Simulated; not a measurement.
# C: single points about a listed cell

Program: an electronic-structure code. Level of theory: DFT PBE, scalar-relativistic, plane waves, PAW. These are calculated values, not measurements.

## 1. The starting structure

Symmetry: P-3m1, No. 164, trigonal system. The conventional cell has a = 2.456 Å, b = 2.456 Å, c = 24.134 Å, α = 90.00°, β = 90.00°, γ = 120.00°. C (site symmetry 3m) is surrounded by 3 C at 1.42 Å.

As a file:

```
CELL_PARAMETERS angstrom
2.45623 0.00000 0.00000
-1.22811 2.12716 0.00000
0.00000 0.00000 24.13396
ATOMIC_POSITIONS crystal
C 0.00000 0.00000 0.57047
C 0.00000 0.00000 0.42953
C 0.33333 0.66667 0.42952
C 0.66667 0.33333 0.57048
```

The structure comes from the Materials Project (structure only).

## 2. A distortion that keeps the symmetry

Against the listed cell: strain xx, yy, zz, yz, xz, xy = +0.7, +0.7, -2.3, +0.0, +0.0, +0.0 %; atoms moved by 0.25 Å root mean square, at most 0.35 Å.

input.yaml reads:

```yaml
crystal:
  lattice:
    - [2.4739369063, 0.0, 0.0]
    - [-1.2369684532, 2.1424922083, 0.0]
    - [0.0, 0.0, 23.5839472165]
  atoms:
    - { symbol: C, position: [0.0, 0.0, 0.5729112065] }
    - { symbol: C, position: [0.0, 0.0, 0.4270887935] }
    - { symbol: C, position: [0.33333333, 0.66666667, 0.4150799788] }
    - { symbol: C, position: [0.66666667, 0.33333333, 0.5849200212] }
basis:
  ecutwfc: 420
kpoints:
  mp_grid: { grid: [21, 21, 2] }
hamiltonian:
  xc: pbe
scf:
  occupations: { method: gaussian, width: 0.1 }
output:
  forces: true
  stress: true
  eigenvalues: true
```

On the command line:

```bash
> dft run input.yaml --threads 1 --pin off --max-ram 1331MiB --backend cpu --events-out ev --progress --plain --runs-dir out
```

What time and memory should one allow on 1 thread of an x86-64 CPU, shared host?

About 14 s, with a peak of 0.45 GiB.
